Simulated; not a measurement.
# TaCo3: one candidate structure

Aim: relax TaCo3 from this start, structure listed in a database for this formula (Pm-3m, No. 221), and see where it ends.

Program: an electronic-structure code. Level of theory: DFT r2SCAN, scalar-relativistic, plane waves, PAW. These are calculated values, not measurements.

## (1) The structure to begin with

Symmetry: Pm-3m, No. 221, cubic system. Conventional cell: a = 3.623 Å, b = 3.623 Å, c = 3.623 Å, α = 90.00°, β = 90.00°, γ = 90.00°. Around Ta (site symmetry m-3m) lie 12 Co at 2.56 Å. Co (site symmetry 4/mmm) has 4 Ta at 2.56 Å and 8 Co at 2.56 Å as nearest neighbours.

Coordinates:

```cif
data_structure
_symmetry_space_group_name_H-M 'Pm-3m'
_symmetry_Int_Tables_number 221
_cell_length_a 3.6227
_cell_length_b 3.6227
_cell_length_c 3.6227
_cell_angle_alpha 90.000
_cell_angle_beta 90.000
_cell_angle_gamma 90.000
_cell_volume 47.55
loop_
_atom_site_label
_atom_site_type_symbol
_atom_site_symmetry_multiplicity
_atom_site_Wyckoff_symbol
_atom_site_fract_x
_atom_site_fract_y
_atom_site_fract_z
_atom_site_occupancy
Ta1 Ta 1 a 0.00000 0.00000 0.00000 1
Co1 Co 3 c 0.00000 0.50000 0.50000 1
```

## (2) A first look at the start

Contents of input.yaml:

```yaml
crystal:
  lattice:
    - [3.62272284, 0.0, 0.0]
    - [0.0, 3.62272284, 0.0]
    - [0.0, 0.0, 3.62272284]
  atoms:
    - { symbol: Ta, position: [0.0, 0.0, 0.0] }
    - { symbol: Co, position: [0.0, 0.5, 0.5], spin: 3.0 }
    - { symbol: Co, position: [0.5, 0.5, 0.0], spin: 3.0 }
    - { symbol: Co, position: [0.5, 0.0, 0.5], spin: 3.0 }
basis:
  ecutwfc: 500
kpoints:
  mp_grid: { grid: [6, 6, 6] }
hamiltonian:
  xc: r2scan
scf:
  occupations: { method: gaussian, width: 0.1 }
  lower_state_search: "off"
output:
  forces: true
  stress: true
  eigenvalues: true
  populations: true
magnetization:
  spin_polarized: true
```

Started as:

```
$ dft run input.yaml --threads 1 --pin off --max-ram 2560MiB --backend cpu --events-out ev --progress --plain --runs-dir out
```

What it wrote, shortened:

```text
Warning: RAYON_NUM_THREADS=1 ignored (pool sized by the plan → 1); use --threads N
[...]
Pseudopotentials: kind: paw
Pseudopotential: Ta, paw, valence charge 13, recommended cutoff 500 eV (meta_gga), Ta.paw
Pseudopotential: Co, paw, valence charge 17, recommended cutoff 500 eV (meta_gga), Co.paw
Functional definition: r2SCAN
[...]
Crystal: 4 atoms, lattice volume = 47.545 Å³
Basis set: ecut = 500 eV, 1213 PW (Γ), exchange–correlation on 108×108×108 points (64 copies of the dense FFT grid, shifted against one another)
Bands: 44, of which v1, the nominal top of the filled ones, is band 32 counted from 1 (31 counted from 0)
Symmetry: 48 space group operations
[...]
Fermi energy:    19.925267 eV
[...]
--- Forces (eV/Å), atoms counted from 1 ---
  atom   1  Ta    -0.00000000     0.00000000     0.00000000
  atom   2  Co     0.00000000     0.00000000    -0.00000000
  atom   3  Co     0.00000000    -0.00000000     0.00000000
  atom   4  Co     0.00000000    -0.00000000    -0.00000000
[...]
--- Stress (GPa, compression-positive) ---
       -0.845947       0.000000       0.000000
        0.000000      -0.845947       0.000000
        0.000000       0.000000      -0.845947
  P = ⅓ Tr σ = -0.8459 GPa (-8.459 kbar)
--- Band table (eV; the first three rows and the last of 40) ---
[...]
--- Löwdin populations: 4 sites ---
  site symbol       q [e]    m [muB]
     0     Ta     13.0113    -0.5528
     1     Co     16.7494     0.8404
     2     Co     16.7494     0.8404
     3     Co     16.7494     0.8404
  spilling = 0.011569 (of n_electrons = 64.000000)
```

Run time: 29 s. Hardware: 1 thread of Arm Neoverse V1, shared host; peak memory 0.45 GiB.

Per atom:

```
atom  moment in the atom's sphere (μB)  Löwdin electrons
 Ta1                             -0.29             13.01
 Co2                              0.83             16.75
 Co3                              0.83             16.75
 Co4                              0.83             16.75
```

The Löwdin counts miss 0.74 of the 64 electrons, which the atomic orbitals do not span, so they are no charges.

From the probe: pressure -0.8 GPa, largest force 0.00 eV/Å, gap on this mesh none (metal). By this gap the next run takes a mesh of 12×12×12.

## (3) Relaxing cell and atoms

Contents of input.yaml:

```yaml
crystal:
  lattice:
    - [3.62272284, 0.0, 0.0]
    - [0.0, 3.62272284, 0.0]
    - [0.0, 0.0, 3.62272284]
  atoms:
    - { symbol: Ta, position: [0.0, 0.0, 0.0], spin: -0.32 }
    - { symbol: Co, position: [0.0, 0.5, 0.5], spin: 0.92 }
    - { symbol: Co, position: [0.5, 0.5, 0.0], spin: 0.92 }
    - { symbol: Co, position: [0.5, 0.0, 0.5], spin: 0.92 }
basis:
  ecutwfc: 500
kpoints:
  mp_grid: { grid: [12, 12, 12] }
hamiltonian:
  xc: r2scan
scf:
  occupations: { method: gaussian, width: 0.1 }
output:
  forces: true
  stress: true
  eigenvalues: true
  populations: true
  write_density: true
  write_potential: true
  elf: true
  volumetric_format: npy
magnetization:
  spin_polarized: true
relax:
  adjacent_minimum: "off"
  f_tol: 0.01
  max_steps: 80
  cell: { stress_tol: 0.05 }
```

Started as:

```
$ dft run input.yaml --threads 1 --pin off --max-ram 2560MiB --backend cpu --events-out ev --progress --plain --runs-dir out
```

What it wrote:

```text
Warning: RAYON_NUM_THREADS=1 ignored (pool sized by the plan → 1); use --threads N
Engine: dft, aarch64-unknown-linux-gnu
Pseudopotentials: kind: paw
Pseudopotential: Ta, paw, valence charge 13, recommended cutoff 500 eV (meta_gga), Ta.paw
Pseudopotential: Co, paw, valence charge 17, recommended cutoff 500 eV (meta_gga), Co.paw
Functional definition: r2SCAN
  parameter k0 = 0.174
  parameter k1 = 0.065
  parameter a1 = 4.9479
  exchange = r2scan_x(k0 = k0, k1 = k1, a1 = a1)
  correlation = r2scan_c
Crystal: 4 atoms, lattice volume = 47.545 Å³
Basis set: ecut = 500 eV, 1213 PW (Γ), exchange–correlation on 108×108×108 points (64 copies of the dense FFT grid, shifted against one another)
Bands: 41, of which v1, the nominal top of the filled ones, is band 32 counted from 1 (31 counted from 0)
Symmetry: 48 space group operations
Space group: Pm-3m (ITA 221), of the structure as read, at distance tolerance 3.6e-5 Å
Magnetic group: BNS 221.92 (UNI 1594), of the structure as read, at distance tolerance 3.6e-5 Å
k-points: 84 of 1728
Non-local potential: Ta, projectors of the file, l = 0: 3, l = 1: 2, l = 2: 2, l = 3: 1
Non-local potential: Co, projectors of the file, l = 0: 3, l = 1: 2, l = 2: 3, l = 3: 1
PAW form: soft (Blöchl's): semilocal exchange-correlation on the pseudo side does not see the compensation charge
PAW frozen core: Ta, regenerated for the run's functional (the file was generated under x = pbe(κ = 0.804, μ = 0.2195149727645171), c = pbe(β = 0.06672455060314922))
PAW frozen core: Co, regenerated for the run's functional (the file was generated under x = pbe(κ = 0.804, μ = 0.2195149727645171), c = pbe(β = 0.06672455060314922))
PAW one-centre angular grid: Ta, 590 points (default); XC on 160 Gauss nodes
PAW one-centre angular grid: Co, 590 points (default); XC on 160 Gauss nodes
Initial density: superposition of atomic densities (chi_scale 0.1, normalization cell)
Starting moments: Σ|m| = 3.08 μB on 4 of 4 sites
Initial wavefunctions: pseudopotential atomic-orbital guess
Functional: x = r2scan, c = r2scan; τ floored in thin density (d = 2e-4 eV/Å³)
SCF iter   1: F=—  HF=-25336.776234 eV  |F-HF|=—  |Δ(HF+E_count)|=         —  Δρ=6.00e-2 (↑4.56e-2 ↓6.00e-2)  dr2=2.89e0  dr2_τ=2.96e-2  dr2_m=5.57e-2  M=1.992 μB ∫|m|=2.952 μB  β_m=1.00  ethr=3.10e-3  ⟨swp⟩=5.7  Hψ=22231  notcnv=0
Mixer restart at iter 1: flushing history
preconditioner: auto → Kerker (q_TF=auto, 2.867 Å⁻¹)  [metal: Δε(μ)=0.002 eV  Ē_g=6.577 eV  σ=0.100 eV  W_gap=0.01  n_scr=18 (ndim 8)  ℏωp=30.5 eV  f_vac=0.000  D(μ)=3.45/eV (n_scr^D=32)]
spin=Collinear: Kerker preconditioning applied to the charge; magnetization (m = ρ↑ − ρ↓) channel mixes plain (no charge-response kernel on spin).
SCF iter   2: F=—  HF=-25336.267218 eV  |F-HF|=—  |Δ(HF+E_count)|=   5.09e-1  Δρ=2.19e-2 (↑1.89e-2 ↓2.19e-2)  dr2=7.21e-1  dr2_τ=1.96e-2  dr2_m=1.41e-2  M=1.915 μB ∫|m|=3.138 μB  β_m=1.00  ethr=3.10e-3  ⟨swp⟩=2.5  Hψ=11679  notcnv=0  defer=295  κ⁻¹=1.0e0(r=1)
SCF iter   3: F=—  HF=-25337.377869 eV  |F-HF|=—  |Δ(HF+E_count)|=    1.11e0  Δρ=1.83e-2 (↑1.83e-2 ↓1.76e-2)  dr2=7.16e-1  dr2_τ=2.20e-3  dr2_m=3.41e-3  M=1.904 μB ∫|m|=3.218 μB  β_m=1.00  ethr=1.13e-3  ⟨swp⟩=2.2  Hψ=8389  notcnv=0  defer=300  κ⁻¹=1.4e-2(r=2)
SCF iter   4: F=—  HF=-25338.739591 eV  |F-HF|=—  |Δ(HF+E_count)|=    1.36e0  Δρ=1.40e-2 (↑1.33e-2 ↓1.40e-2)  dr2=5.42e-1  dr2_τ=9.36e-4  dr2_m=5.88e-4  M=1.865 μB ∫|m|=3.263 μB  β_m=1.00  ethr=1.12e-3  ⟨swp⟩=2.7  Hψ=10461  notcnv=0  defer=300  κ⁻¹=7.2e-3(r=3)
SCF iter   5: F=—  HF=-25339.234468 eV  |F-HF|=—  |Δ(HF+E_count)|=   4.95e-1  Δρ=7.64e-3 (↑7.33e-3 ↓7.64e-3)  dr2=1.18e-1  dr2_τ=2.13e-3  dr2_m=1.04e-3  M=1.817 μB ∫|m|=3.313 μB  β_m=1.00  ethr=8.48e-4  ⟨swp⟩=3.0  Hψ=13645  notcnv=0  defer=288  κ⁻¹=2.1e-3(r=4)
SCF iter   6: F=—  HF=-25339.166189 eV  |F-HF|=—  |Δ(HF+E_count)|=         —  Δρ=5.95e-3 (↑5.95e-3 ↓5.43e-3)  dr2=2.00e-2  dr2_τ=1.01e-3  dr2_m=7.80e-5  M=1.814 μB ∫|m|=3.321 μB  β_m=1.00  ethr=1.84e-4  ⟨swp⟩=2.1  Hψ=10825  notcnv=0  defer=288
Mixer restart at iter 6: flushing history
SCF iter   7: F=—  HF=-25339.210068 eV  |F-HF|=—  |Δ(HF+E_count)|=   4.39e-2  Δρ=5.57e-3 (↑4.94e-3 ↓5.57e-3)  dr2=1.73e-2  dr2_τ=6.72e-4  dr2_m=7.31e-5  M=1.821 μB ∫|m|=3.333 μB  β_m=1.00  ethr=3.13e-5  ⟨swp⟩=2.0  Hψ=10018  notcnv=0  defer=288  κ⁻¹=1.0e0(r=1)
SCF iter   8: F=—  HF=-25339.236556 eV  |F-HF|=—  |Δ(HF+E_count)|=   2.65e-2  Δρ=5.04e-3 (↑4.41e-3 ↓5.04e-3)  dr2=1.66e-2  dr2_τ=5.34e-4  dr2_m=6.12e-5  M=1.825 μB ∫|m|=3.341 μB  β_m=1.00  ethr=2.70e-5  ⟨swp⟩=2.4  Hψ=8743  notcnv=0  defer=288  κ⁻¹=2.4e-2(r=2)
SCF iter   9: F=—  HF=-25339.283981 eV  |F-HF|=—  |Δ(HF+E_count)|=   4.74e-2  Δρ=2.33e-3 (↑2.17e-3 ↓2.33e-3)  dr2=5.80e-3  dr2_τ=8.92e-5  dr2_m=4.91e-6  M=1.834 μB ∫|m|=3.358 μB  β_m=1.00  ethr=2.60e-5  ⟨swp⟩=2.0  Hψ=13488  notcnv=0  defer=288  κ⁻¹=6.0e-3(r=3)
SCF iter  10: F=—  HF=-25339.295625 eV  |F-HF|=—  |Δ(HF+E_count)|=   1.16e-2  Δρ=4.43e-4 (↑4.43e-4 ↓3.93e-4)  dr2=2.47e-4  dr2_τ=2.00e-6  dr2_m=1.06e-6  M=1.837 μB ∫|m|=3.367 μB  β_m=1.00  ethr=9.06e-6  ⟨swp⟩=2.0  Hψ=11771  notcnv=0  defer=288  κ⁻¹=8.3e-4(r=4)
SCF iter  11: F=—  HF=-25339.296397 eV  |F-HF|=—  |Δ(HF+E_count)|=   7.72e-4  Δρ=2.37e-4 (↑2.20e-4 ↓2.37e-4)  dr2=9.33e-5  dr2_τ=1.85e-6  dr2_m=1.24e-6  M=1.838 μB ∫|m|=3.369 μB  β_m=1.00  ethr=3.86e-7  ⟨swp⟩=2.0  Hψ=11514  notcnv=0  defer=288  κ⁻¹=6.2e-4(r=5)
SCF iter  12: F=—  HF=-25339.296618 eV  |F-HF|=—  |Δ(HF+E_count)|=   2.21e-4  Δρ=1.48e-4 (↑1.48e-4 ↓9.07e-5)  dr2=9.84e-6  dr2_τ=4.86e-7  dr2_m=8.10e-7  M=1.838 μB ∫|m|=3.368 μB  β_m=1.00  ethr=1.46e-7  ⟨swp⟩=2.0  Hψ=10295  notcnv=0  defer=288  κ⁻¹=5.5e-4(r=6)
SCF iter  13: F=—  HF=-25339.296631 eV  |F-HF|=—  |Δ(HF+E_count)|=   1.36e-5  Δρ=6.44e-5 (↑6.44e-5 ↓5.11e-5)  dr2=1.18e-6  dr2_τ=8.50e-8  dr2_m=9.70e-8  M=1.839 μB ∫|m|=3.368 μB  β_m=1.00  ethr=1.54e-8  ⟨swp⟩=2.0  Hψ=12286  notcnv=0  defer=288  κ⁻¹=4.1e-5(r=7)
SCF iter  14: F=—  HF=-25339.296636 eV  |F-HF|=—  |Δ(HF+E_count)|=   4.46e-6  Δρ=3.30e-5 (↑2.58e-5 ↓3.30e-5)  dr2=3.38e-7  dr2_τ=2.34e-8  dr2_m=2.76e-8  M=1.839 μB ∫|m|=3.368 μB  β_m=1.00  ethr=1.84e-9  ⟨swp⟩=2.0  Hψ=12295  notcnv=0  defer=288  κ⁻¹=4.0e-6(r=8)
SCF iter  15: F=—  HF=-25339.296637 eV  |F-HF|=—  |Δ(HF+E_count)|=   1.48e-6  Δρ=7.91e-6 (↑6.22e-6 ↓7.91e-6)  dr2=4.56e-8  dr2_τ=1.28e-9  dr2_m=1.02e-9  M=1.839 μB ∫|m|=3.369 μB  β_m=1.00  ethr=5.28e-10  ⟨swp⟩=2.0  Hψ=12295  notcnv=0  defer=288  κ⁻¹=1.4e-6(r=8)
SCF iter  16: F=—  HF=-25339.296637 eV  |F-HF|=—  |Δ(HF+E_count)|=   1.73e-7  Δρ=5.56e-6 (↑4.53e-6 ↓5.56e-6)  dr2=2.13e-8  dr2_τ=4.95e-10  dr2_m=3.03e-10  M=1.839 μB ∫|m|=3.369 μB  β_m=1.00  ethr=7.13e-11  ⟨swp⟩=2.0  Hψ=9578  notcnv=0  defer=288  κ⁻¹=2.1e-7(r=8)
SCF iter  17: F=—  HF=-25339.296637 eV  |F-HF|=—  |Δ(HF+E_count)|=   1.11e-7  Δρ=3.46e-6 (↑2.90e-6 ↓3.46e-6)  dr2=9.56e-9  dr2_τ=1.75e-10  dr2_m=1.31e-10  M=1.839 μB ∫|m|=3.369 μB  β_m=1.00  ethr=3.33e-11  ⟨swp⟩=2.0  Hψ=12282  notcnv=0  defer=288  κ⁻¹=1.9e-7(r=8)
SCF iter  18: F=-25339.296637 eV  HF=-25339.296637 eV  |F-HF|=6.79e-9  |Δ(HF+E_count)|=   1.35e-8  Δρ=1.98e-6 (↑1.73e-6 ↓1.98e-6)  dr2=2.40e-9  dr2_τ=9.93e-11  dr2_m=6.13e-11  M=1.839 μB ∫|m|=3.369 μB  ethr=1.49e-11  ⟨swp⟩=12.2  Hψ=44634  notcnv=0
SCF 1 converged in 18 iterations: F = -25339.296637 eV  dr2 = 2.40e-9
relax step   1: F+E_penalty+E_count = -25339.29663737 eV  Δ(F+E_penalty+E_count) = +0.000e0 eV  max|allowed force component| = 5.107e-28 eV/Å  Δτ_max = 0.0000 Å  P = -0.803 GPa  Ω = 47.545 Å³  (18 SCF iters, dr2 threshold 1.00e-7 eV, accepted)
[... 18 lines left out ...]
relax step   2: F+E_penalty+E_count = -25339.29710820 eV  Δ(F+E_penalty+E_count) = -4.708e-4 eV  max|allowed force component| = 1.094e-28 eV/Å  Δτ_max = 0.0000 Å  P = -0.071 GPa  Ω = 47.406 Å³  energy of the carried Pulay correction = +9.188e-5 eV  (11 SCF iters, dr2 threshold 4.00e-7 eV, accepted)
[... 14 lines left out ...]
relax step   3: F+E_penalty+E_count = -25339.29712019 eV  Δ(F+E_penalty+E_count) = -1.199e-5 eV  max|allowed force component| = 2.439e-29 eV/Å  Δτ_max = 0.0000 Å  P = +0.000 GPa  Ω = 47.393 Å³  energy of the carried Pulay correction = +1.008e-4 eV  (10 SCF iters, dr2 threshold 1.27e-8 eV, accepted)
[... 15 lines left out ...]
relax step   4: F+E_penalty+E_count = -25339.29699837 eV  Δ(F+E_penalty+E_count) = +1.218e-4 eV  max|allowed force component| = 3.011e-29 eV/Å  Δτ_max = 0.0000 Å  P = -0.003 GPa  Ω = 47.393 Å³  stress off target by 2.97e-3 GPa  SCF on the basis re-selected at this cell (its energy is not comparable with the rows above)  (12 SCF iters)
basis re-selected at this cell: Δ(F+E_penalty+E_count) = +1.218e-4 eV, ΔP = -0.003 GPa vs the last step (what re-selecting the basis moved, of the pressure what is left beyond the Pulay correction that the steps carried, after the strain that the cell walked since its last selection, with what the two solves' SCF thresholds leave and, on support functions, any second-order correction that the steps lacked; it is no measure of the basis error at this ecutwfc). This SCF's stress stands 2.97e-3 GPa from its target on what of the cell is left free (relax.cell.stress_tol is 5.00e-2 GPa) and its largest allowed force component is 3.01e-29 eV/Å (relax.f_tol is 1.00e-2 eV/Å): within both
SCF converged after 12 iterations
Stability not checked: this state was not tested for a lower state beside it, because the mixer in use, unlike msr1, does not test its closes by its own steps (another_mixer; see scf.mixing.algorithm and scf.lower_state_search)
Magnetization: 1.8373 μB (32.9187 up, 31.0813 down)
Absolute magnetization: 3.3574 μB (∫|ρ↑−ρ↓|, with the PAW one-centre terms)
Spin contamination: 0.2030 ħ² per cell (⟨S²⟩ above its minimum at these occupations)
Per-site moments (μB) at R_I (Å): [(-0.28792027920458785, 1.055553661841424), (0.8461870327975641, 1.055553661841424), (0.8461870327975639, 1.055553661841424), (0.8461870327975639, 1.055553661841424)]
Free energy (F): -25339.296998 eV
Harris-Foulkes:  -25339.296998 eV  (|F-HF|=0.00e0)
Internal energy: -25339.283890 eV  (E = F + TS)
E sigma→0 (E₀):  -25339.290444 eV
Entropy (-TS):   -0.013109 eV (-3.277 meV/atom)
Fermi energy:    20.003478 eV
--- Per-component energies (eV) ---
  E_band       = -826.587781
  E_kinetic    = 1740.746058
  E_local      = -9338.266889  (includes V_loc(G=0)·N_el)
  E_nonlocal   = 1382.446328
  E_hartree    = 3948.579180
  E_xc         = -680.609354
  E_vxc        = -916.967516  (∫ρ·V_xc dr)
  E_paw        = -12996.065296  (= ΣΔE_a)
  E_vpaw       = -1647.534492  (= ΣTr[D̂ρ^β])
  E_aug_tail   = 0.000177  (compensation charges beyond the density's cutoff)
  E_vtau       = 55.830227  (kinetic-family band-sum trace: ∫τ·v_τ [+ j·A + Jᵃ·Aᵃ] dr)
  E_ewald      = -9394.472195
  E_core_change = -1.641899  (= ΣΔE_core)
  E_smearing   = -0.013109  (= −TS)
  E_closure    = 0.000000  (closes the sum)
  Σ components = -25339.296998   (vs F -25339.296998, Δ=0.00e0)
--- Forces (eV/Å), atoms counted from 1 ---
  atom   1  Ta     0.00000000    -0.00000000    -0.00000000
  atom   2  Co    -0.00000000    -0.00000000    -0.00000000
  atom   3  Co     0.00000000     0.00000000     0.00000000
  atom   4  Co    -0.00000000     0.00000000     0.00000000
  max |Σ_I F_I| component: 3.29e-29 eV/Å
--- Stress (GPa, compression-positive) ---
       -0.002974       0.000000      -0.000000
        0.000000      -0.002974       0.000000
       -0.000000       0.000000      -0.002974
  P = ⅓ Tr σ = -0.0030 GPa (-0.030 kbar)
--- Band table (eV; the first three rows and the last of 168) ---
  k-point 0 ↑: bands = ["-78.9985", "-78.9613", "-78.9613", "-49.5295", "-40.8942", "-40.8942", "-40.8942", "-40.8252", "-40.8252", "-40.8252", "-40.6839", "-40.6839", "-40.6839", "-15.3685", "-15.3685", "-15.3685", "10.7741", "14.3262", "14.3262", "15.5571", "15.5571", "15.5571", "15.5730", "17.8766", "17.8766", "17.8766", "19.1048", "19.1048", "19.3561", "19.7604", "19.7604", "19.7604", "22.3417", "22.3417", "23.1072", "23.1072", "23.1072", "24.4906", "24.4906", "24.4906", "30.8746"]
[... 3 lines left out ...]
--- Relaxed structure (3 steps of the walk, 3 accepted, 1 SCFs on fresh bases) ---
  F+E_penalty+E_count = -25339.29699837 eV   max|allowed force component| = 3.011e-29 eV/Å   (the final SCF, on the basis selected at the relaxed cell)
  cell:  # Å, volume = 47.3930 Å³
    - [3.61885649548782, 2.4876595115001794e-34, 0.0]
    - [2.6481536735324493e-34, 3.61885649548782, -8.024708101613482e-36]
    - [0.0, -8.024708101613482e-36, 3.61885649548782]
  atoms:
    - { symbol: Ta, position: [-3.322656102658965e-36, 1.938216059888929e-36, 2.2151040684166453e-36] }
    - { symbol: Co, position: [5.537760171005601e-36, 0.5, 0.5] }
    - { symbol: Co, position: [0.5, 0.5, 2.21510406841866e-36] }
    - { symbol: Co, position: [0.5, 8.306640255836459e-37, 0.5] }
--- Löwdin populations: 4 sites ---
  site symbol       q [e]    m [muB]
     0     Ta     13.0098    -0.5450
     1     Co     16.7479     0.8540
     2     Co     16.7479     0.8540
     3     Co     16.7479     0.8540
  spilling = 0.011664 (of n_electrons = 64.000000)
```

It took 5.7 min on 1 thread of Arm Neoverse V1, shared host; peak memory 0.68 GiB.

Step by step:

| step | E - E(step 1) (eV/cell) | largest force component (eV/Å) | pressure (GPa) | volume (Å³) |
| --- | --- | --- | --- | --- |
| 1 | 0.0000 | 0.0000 | -0.80 | 47.55 |
| 2 | -0.0005 | 0.0000 | -0.07 | 47.41 |
| 3 | -0.0005 | 0.0000 | 0.00 | 47.39 |
| 4 | -0.0004 | 0.0000 | 0.00 | 47.39 |

Step 1 is the start. Step 4 repeats the geometry before it on a plane-wave basis chosen anew for that cell, so its energy need not be comparable with the rows above.

|  | before | after | change |
| --- | --- | --- | --- |
| a (Å) | 3.623 | 3.619 | -0.1 % |
| b (Å) | 3.623 | 3.619 | -0.1 % |
| c (Å) | 3.623 | 3.619 | -0.1 % |
| volume (Å³/atom) | 11.89 | 11.85 | -0.3 % |
| shortest distance (Å) | 2.562 | 2.559 | -0.1 % |
| space group (0.01 Å) | Pm-3m | Pm-3m | same |

The run keeps the 48 symmetry operations of the start, so it could not have lowered the symmetry.

Site by site:

```
atom  moment in the atom's sphere (μB)  Löwdin electrons
 Ta1                             -0.29             13.01
 Co2                              0.85             16.75
 Co3                              0.85             16.75
 Co4                              0.85             16.75
```

The Löwdin counts miss 0.75 of the 64 electrons, which the atomic orbitals do not span, so they are no charges.

Density in a lattice plane of the grid's cell (edges 3.62 and 3.62 Å, at 0.000 of the third edge), which holds Ta and Co.

Ten even steps from ' ' (0.19 e/Å³) to '@' (47.75 e/Å³):
```
                                                
                                                
                                                
                                                
                                                
                                                
                      ......                    
                    ..------..                  
                  ..--**##**--..                
                  ::==%%@@%%==::                
                  ..--**##**--..                
                    ..------..                  
                      ......                    
                                                
                                                
                                                
                                                
                                                
                                                
                                                
```
Columns run along the first of these edges and rows up along the second, over one cell in 24 and 20 even steps from the bottom left corner. Atoms in the plane (fractional): Ta at (1.00, 0.00), Co at (0.50, 0.50).

ELF in the same plane.

Ten even steps from '0' (0.00) to '9' (0.98):
```
124675311233433211357642
456764211233333211246765
777653212333333321235677
665432222222222222223456
332222222221112222222223
111122222222222222222111
112222222344544322222221
223332223467876432223332
333332123689998632123333
444321124699999642112344
333332123689998632123333
223332223467876432223332
112222222344544322222221
111122222222222222222111
332222222221112222222223
665432222222222222223456
777653212333333321235677
456764211233333211246765
124675311233433211357642
003676311233433211367630
```
Columns run along the first of these edges and rows up along the second, over one cell in 24 and 20 even steps from the bottom left corner. Atoms in the plane (fractional): Ta at (1.00, 0.00), Co at (0.50, 0.50).

Both are smooth fields of the valence electrons: close to the nuclei they are not physical.

Spin density (up less down) in a lattice plane of the grid's cell (edges 3.62 and 3.62 Å, at 0.000 of the third edge), which holds Ta and Co.

Values in e/Å³, 12 rows by 12 columns:
```
-0.04 -0.06 -0.06 -0.03 -0.03 -0.02 -0.02 -0.02 -0.03 -0.03 -0.06 -0.06
-0.05 -0.06 -0.05 -0.03 -0.02 -0.01 -0.01 -0.01 -0.02 -0.03 -0.05 -0.06
-0.03 -0.03 -0.03 -0.03 -0.01  0.01  0.04  0.01 -0.01 -0.03 -0.03 -0.03
-0.03 -0.03 -0.02 -0.01  0.00  0.08  0.26  0.08  0.00 -0.01 -0.02 -0.03
-0.03 -0.02 -0.01  0.01  0.08  0.47  1.35  0.47  0.08  0.01 -0.01 -0.02
-0.03 -0.02 -0.01  0.04  0.26  1.35  3.18  1.35  0.26  0.04 -0.01 -0.02
-0.03 -0.02 -0.01  0.01  0.08  0.47  1.35  0.47  0.08  0.01 -0.01 -0.02
-0.03 -0.03 -0.02 -0.01  0.00  0.08  0.26  0.08  0.00 -0.01 -0.02 -0.03
-0.03 -0.03 -0.03 -0.03 -0.01  0.01  0.04  0.01 -0.01 -0.03 -0.03 -0.03
-0.05 -0.06 -0.05 -0.03 -0.02 -0.01 -0.01 -0.01 -0.02 -0.03 -0.05 -0.06
-0.04 -0.06 -0.06 -0.03 -0.03 -0.02 -0.02 -0.02 -0.03 -0.03 -0.06 -0.06
-0.03 -0.04 -0.05 -0.03 -0.03 -0.03 -0.03 -0.03 -0.03 -0.03 -0.05 -0.04
```
Columns run along the first of these edges and rows up along the second, over one cell in 12 and 12 even steps from the bottom left corner. Atoms in the plane (fractional): Ta at (1.00, 0.00), Co at (0.50, 0.50).

(Part 1 of 2 ends here.)
